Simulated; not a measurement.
# Ta3N: a listed cell, distorted in several ways, part 2 of 2

Aim: see how energy, forces, stress and gap of Ta3N answer to random distortions, further strains and shifts, other functionals. Nothing is relaxed unless a step says so.

DFT PBE, scalar-relativistic, plane waves, PAW. The steps go on from the part before.

## 7. A change within a subgroup

The change: strain xx, yy, zz, yz, xz, xy = -4.2, -5.1, -1.6, -1.0, +1.8, -0.8 %; atoms moved by 0.03 Å root mean square, at most 0.03 Å.

input.yaml

```yaml
crystal:
  lattice:
    - [2.9049615471, -0.0232268357, 0.0547619652]
    - [-1.4725958034, 2.5041439651, -0.0547437255]
    - [0.1358859142, -0.0784015075, 7.4008163946]
  atoms:
    - { symbol: Ta, position: [0.0114907274, 0.0114907274, 0.5] }
    - { symbol: Ta, position: [0.3329892616, 0.6586546902, 0.1771359792] }
    - { symbol: Ta, position: [0.6586546902, 0.3329892616, 0.8228640208] }
    - { symbol: "N", position: [-0.0031346791, -0.0031346791, 0.0] }
basis:
  ecutwfc: 420
kpoints:
  mp_grid: { grid: [14, 14, 6] }
hamiltonian:
  xc: pbe
scf:
  occupations: { method: gaussian, width: 0.1 }
output:
  forces: true
  stress: true
  eigenvalues: true
```

On the command line:

```bash
dft run input.yaml --threads 1 --pin off --max-ram 1331MiB --backend cpu --events-out ev --progress --plain --runs-dir out
```

The program printed:

```text
Warning: 1 symmetry operations that the atoms keep within the bar at which the run's group was sought (crystal.symmetry.tolerance 1.0e-5, or twice it) were not taken beside the 1 unitary ones that the detection took (of a slab, those that keep its plane). If the more symmetric cell is meant, write the vectors of crystal.lattice to more decimals, or, with the positions in fractional coordinates, give it by lengths and angles (which lays the cell in the standard orientation, to which the deck's other Cartesian keys then refer), with the lengths that are meant to be equal typed equal, the angles likewise, and each angle that the symmetry fixes typed at its exact value (of a frozen-density pass: in the run whose state it reads). The detection then takes those 1 too, where the atoms keep them as a group. The lattice (crystal.lattice as typed, or as saved on a frozen-density pass laid at its state's geometry) misses each of them by more than the tolerance, the farthest off changing a squared length by the fraction 2.6e-5. The run does not impose them: its cell is that one, or, where this deck is also told that its lattice was moved onto its group, that cell laid onto the operations that were taken. If the cell is strained on purpose, what lies past the tolerance is rightly left out.
Warning: RAYON_NUM_THREADS=1 ignored (pool sized by the plan → 1); use --threads N
Engine: dft, aarch64-unknown-linux-gnu
Pseudopotentials: kind: paw
Pseudopotential: Ta, paw, valence charge 13, recommended cutoff 420 eV (normal), Ta.paw
Pseudopotential: N, paw, valence charge 5, recommended cutoff 420 eV (normal), N.paw
Functional definition: PBE
  parameter kappa = 0.804
  parameter beta = 0.06672455060314922
  exchange = pbe_x(kappa = kappa, mu = beta*pi^2/3)
  correlation = pbe_c(beta = beta)
Crystal: 4 atoms, lattice volume = 53.559 Å³
Basis set: ecut = 420 eV, 1041 PW (Γ), exchange–correlation on 40×40×100 points (8 copies of the dense FFT grid, shifted against one another)
Bands: 27, of which v1, the nominal top of the filled ones, is band 22 counted from 1 (21 counted from 0)
Symmetry: 1 space group operations
Space group: P1 (ITA 1), of the structure as read, at distance tolerance 3.8e-5 Å
k-points: 592 of 1176 (time reversal used)
Non-local potential: Ta, projectors of the file, l = 0: 3, l = 1: 2, l = 2: 2, l = 3: 1
Non-local potential: N, projectors of the file, l = 0: 2, l = 1: 2, l = 2: 1
PAW form: soft (Blöchl's): semilocal exchange-correlation on the pseudo side does not see the compensation charge
PAW one-centre angular grid: Ta, 590 points (default); XC on 64 Gauss nodes
PAW one-centre angular grid: N, 110 points (default); XC on 64 Gauss nodes
Initial density: superposition of atomic densities (neutral atoms: chi_scale 0, normalization atom), corrected by the library's trained network
Initial wavefunctions: pseudopotential atomic-orbital guess
Functional: x = pbe(κ = 0.804, μ = 0.2195149727645171), c = pbe(β = 0.06672455060314922)
SCF iter   1: F=—  HF=-30181.998504 eV  |F-HF|=—  |Δ(HF+E_count)|=         —  Δρ=9.11e-3  dr2=8.35e-2  ethr=1.77e-3  ⟨swp⟩=5.1  Hψ=66612  notcnv=0
preconditioner: auto → Kerker (q_TF=auto, 2.640 Å⁻¹)  [metal: Δε(μ)=0.000 eV  Ē_g=7.418 eV  σ=0.100 eV  W_gap=0.00  n_scr=14 (ndim 8)  ℏωp=22.7 eV  f_vac=0.000  D(μ)=3.24/eV (n_scr^D=36)]
SCF iter   2: F=—  HF=-30181.989582 eV  |F-HF|=—  |Δ(HF+E_count)|=   8.92e-3  Δρ=4.90e-3  dr2=1.10e-2  ethr=1.90e-4  ⟨swp⟩=1.0  Hψ=20720  notcnv=0  defer=2
SCF iter   3: F=—  HF=-30181.987311 eV  |F-HF|=—  |Δ(HF+E_count)|=   2.27e-3  Δρ=1.65e-3  dr2=1.49e-3  ethr=2.50e-5  ⟨swp⟩=1.1  Hψ=15899  notcnv=0  defer=2
SCF iter   4: F=—  HF=-30181.986923 eV  |F-HF|=—  |Δ(HF+E_count)|=   3.88e-4  Δρ=2.48e-4  dr2=5.79e-5  ethr=3.39e-6  ⟨swp⟩=2.0  Hψ=19387  notcnv=0  defer=2
SCF iter   5: F=—  HF=-30181.986898 eV  |F-HF|=—  |Δ(HF+E_count)|=   2.51e-5  Δρ=5.97e-5  dr2=3.01e-6  ethr=1.32e-7  ⟨swp⟩=2.1  Hψ=19765  notcnv=0  defer=2
SCF iter   6: F=—  HF=-30181.986898 eV  |F-HF|=—  |Δ(HF+E_count)|=   2.68e-7  Δρ=3.18e-5  dr2=4.48e-7  ethr=6.85e-9  ⟨swp⟩=2.0  Hψ=21756  notcnv=0  defer=2
SCF iter   7: F=-30181.986898 eV  HF=-30181.986898 eV  |F-HF|=1.06e-8  |Δ(HF+E_count)|=   8.92e-8  Δρ=4.41e-6  dr2=1.62e-8  ethr=2.27e-10  ⟨swp⟩=6.5  Hψ=59455  notcnv=0
SCF 1 converged in 7 iterations: F = -30181.986898 eV  dr2 = 1.62e-8
SCF converged after 7 iterations
Free energy (F): -30181.986898 eV
Harris-Foulkes:  -30181.986898 eV  (|F-HF|=1.06e-8)
Internal energy: -30181.970213 eV  (E = F + TS)
E sigma→0 (E₀):  -30181.978555 eV
Entropy (-TS):   -0.016684 eV (-4.171 meV/atom)
Fermi energy:    21.299124 eV
--- Per-component energies (eV) ---
  E_band       = -191.800257
  E_kinetic    = 1246.504376
  E_local      = -1671.232205  (includes V_loc(G=0)·N_el)
  E_nonlocal   = 91.819977
  E_hartree    = 599.442065
  E_xc         = -721.466930
  E_vxc        = -696.533322  (∫ρ·V_xc dr)
  E_paw        = -25319.694227  (= ΣΔE_a)
  E_vpaw       = -361.244789  (= ΣTr[D̂ρ^β])
  E_aug_tail   = 0.000548  (compensation charges beyond the density's cutoff)
  E_ewald      = -4407.343818
  E_smearing   = -0.016684  (= −TS)
  E_closure    = 0.000000  (closes the sum)
  Σ components = -30181.986898   (vs F -30181.986898, Δ=0.00e0)
--- Forces (eV/Å), atoms counted from 1 ---
  atom   1  Ta     0.00660986     0.01141704    -0.00001030
  atom   2  Ta    -0.54215075     0.33593932     0.47602410
  atom   3  Ta     0.56211736    -0.30132525    -0.47601220
  atom   4  N     -0.02657617    -0.04603056    -0.00000050
  max |Σ_I F_I| component: 1.09e-6 eV/Å
--- Stress (GPa, compression-positive) ---
       32.451969       2.357961      -1.756196
        2.357961      35.175595       1.013637
       -1.756196       1.013637      32.045206
  P = ⅓ Tr σ = 33.2243 GPa (332.243 kbar)
--- Band table (eV; the first three rows and the last of 592) ---
  k-point 0: bands = ["-46.6801", "-46.6446", "-46.0241", "-13.7602", "-13.4331", "-12.7962", "-12.7598", "-12.7548", "-12.7533", "-12.3752", "-12.0907", "-12.0450", "3.7923", "12.2551", "14.2493", "15.7661", "15.7788", "17.1801", "19.9848", "20.4312", "20.9692", "21.0479", "21.5328", "21.8656", "22.0856", "23.1977", "23.4655"]
  k-point 1: bands = ["-46.6795", "-46.6453", "-46.0241", "-13.8087", "-13.3602", "-12.7978", "-12.7605", "-12.7532", "-12.7525", "-12.4005", "-12.0908", "-12.0450", "3.8000", "12.1661", "14.3749", "15.7642", "15.7775", "17.1955", "19.9138", "20.3601", "20.9303", "21.0945", "21.5650", "21.9261", "22.1907", "23.0756", "23.2294"]
  k-point 2: bands = ["-46.6782", "-46.6467", "-46.0240", "-13.8763", "-13.2367", "-12.8007", "-12.7616", "-12.7513", "-12.7501", "-12.4582", "-12.0911", "-12.0450", "3.8155", "12.0104", "14.6082", "15.7605", "15.7763", "17.2252", "19.7935", "20.1480", "20.9508", "21.1990", "21.6705", "22.0433", "22.3563", "22.8526", "22.9090"]
  k-point 591: bands = ["-46.5740", "-46.5705", "-45.9424", "-14.0330", "-13.8655", "-13.3928", "-13.2566", "-13.0479", "-12.9575", "-12.9161", "-12.4158", "-12.2620", "4.6999", "12.3822", "13.9395", "15.3647", "17.0414", "17.2410", "18.0081", "19.7131", "20.1478", "21.4715", "22.2645", "23.1121", "24.1104", "26.7019", "26.8551"]
```

Run time: 73 s. Hardware: 1 thread of an Arm CPU, shared host.

The SCF converged, but the job hit its time limit in the analysis after it, so its record is incomplete and it isn't used below.

## 8. A change within the space group

Against the listed cell: strain xx, yy, zz, yz, xz, xy = -5.2, -5.2, +3.8, +0.0, +0.0, +0.0 %; atoms moved by 0.10 Å root mean square, at most 0.14 Å.

input.yaml

```yaml
crystal:
  lattice:
    - [2.8735780289, 0.0, 0.0]
    - [-1.4367890145, 2.4885915728, 0.0]
    - [0.0, 0.0, 7.8076464822]
  atoms:
    - { symbol: Ta, position: [0.0, 0.0, 0.5] }
    - { symbol: Ta, position: [0.33333333, 0.66666667, 0.1927256913] }
    - { symbol: Ta, position: [0.66666667, 0.33333333, 0.8072743087] }
    - { symbol: "N", position: [0.0, 0.0, 0.0] }
basis:
  ecutwfc: 420
kpoints:
  mp_grid: { grid: [15, 15, 6] }
hamiltonian:
  xc: pbe
scf:
  occupations: { method: gaussian, width: 0.1 }
output:
  forces: true
  stress: true
  eigenvalues: true
```

On the command line:

```bash
dft run input.yaml --threads 1 --pin off --max-ram 1331MiB --backend cpu --events-out ev --progress --plain --runs-dir out
```

The program printed (excerpt; [...] marks lines left out):

```text
Warning: RAYON_NUM_THREADS=1 ignored (pool sized by the plan → 1); use --threads N
[...]
Pseudopotentials: kind: paw
Pseudopotential: Ta, paw, valence charge 13, recommended cutoff 420 eV (normal), Ta.paw
Pseudopotential: N, paw, valence charge 5, recommended cutoff 420 eV (normal), N.paw
Functional definition: PBE
[...]
Crystal: 4 atoms, lattice volume = 55.834 Å³
Basis set: ecut = 420 eV, 1107 PW (Γ), exchange–correlation on 40×40×108 points (8 copies of the dense FFT grid, shifted against one another)
Bands: 27, of which v1, the nominal top of the filled ones, is band 22 counted from 1 (21 counted from 0)
Symmetry: 12 space group operations
Space group: P-3m1 (ITA 164), of the structure as read, at distance tolerance 3.8e-5 Å
k-points: 146 of 1350
[...]
SCF iter   1: F=—  HF=-30182.009212 eV  |F-HF|=—  |Δ(HF+E_count)|=         —  Δρ=1.24e-2  dr2=4.71e-1  ethr=1.77e-3  ⟨swp⟩=5.0  Hψ=16234  notcnv=0
[...]
SCF iter   8: F=-30181.969957 eV  HF=-30181.969957 eV  |F-HF|=5.93e-9  |Δ(HF+E_count)|=   4.47e-8  Δρ=2.22e-6  dr2=8.15e-9  ethr=2.27e-10  ⟨swp⟩=6.2  Hψ=13883  notcnv=0
[...]
SCF converged after 8 iterations
Free energy (F): -30181.969957 eV
[...]
E sigma→0 (E₀):  -30181.961842 eV
Entropy (-TS):   -0.016231 eV (-4.058 meV/atom)
Fermi energy:    20.100173 eV
[...]
--- Forces (eV/Å), atoms counted from 1 ---
  atom   1  Ta     0.00000000     0.00000000     0.00000000
  atom   2  Ta    -0.00000000     0.00000000    -2.72999369
  atom   3  Ta     0.00000000     0.00000000     2.72999369
  atom   4  N      0.00000000     0.00000000     0.00000000
[...]
--- Stress (GPa, compression-positive) ---
       20.636568       0.000000      -0.000000
        0.000000      20.636568       0.000000
       -0.000000       0.000000       4.428187
  P = ⅓ Tr σ = 15.2338 GPa (152.338 kbar)
--- Band table (eV; the first three rows and the last of 146) ---
[... band rows left out ...]
[...]
```

It took 12 s on 1 thread of an Arm CPU, shared host; peak memory 0.43 GiB.

## 9. Results

What follows sums up all 2 parts.

| step | case | energy (meV/atom) | pressure (GPa) | largest force (eV/Å) | gap on the mesh (eV) |
| --- | --- | --- | --- | --- | --- |
| 2 | functional and cell changed: r2SCAN | n/a | -7.6 | 0.13 | 0.00 |
| 3 | a change within the space group | +0.0 | 8.2 | 5.86 | 0.00 |
| 4 | a distortion of lower symmetry | -411.1 | 31.9 | 2.54 | 0.00 |
| 5 | a change within a subgroup | -349.3 | 2.2 | 2.30 | 0.00 |
| 6 | a random distortion, cell strained | -540.5* | 14.6 | 1.34 | 0.00 |
| 7 | a change within a subgroup | timeout |  |  |  |
| 8 | a change within the space group | -443.2 | 15.2 | 2.73 | 0.00 |

Energies are counted from step 3, with the smearing taken to zero; a star marks another k mesh, which can shift energies by itself, so starred rows don't rank against the others. Other atoms or functionals have another zero of energy (n/a). A gap of 0.00 means none on the mesh at this level.

Among the distorted cells of the listed formula and level the largest force, 5.86 eV/Å, comes in step 3, shared by 2 atoms. The pressure is 31.9 GPa in the smallest cell and 2.2 GPa in the largest; between them shape and moved atoms count too. The distorted cells of the listed formula and level show no gap on the mesh. Spin-orbit coupling is left out for Ta.
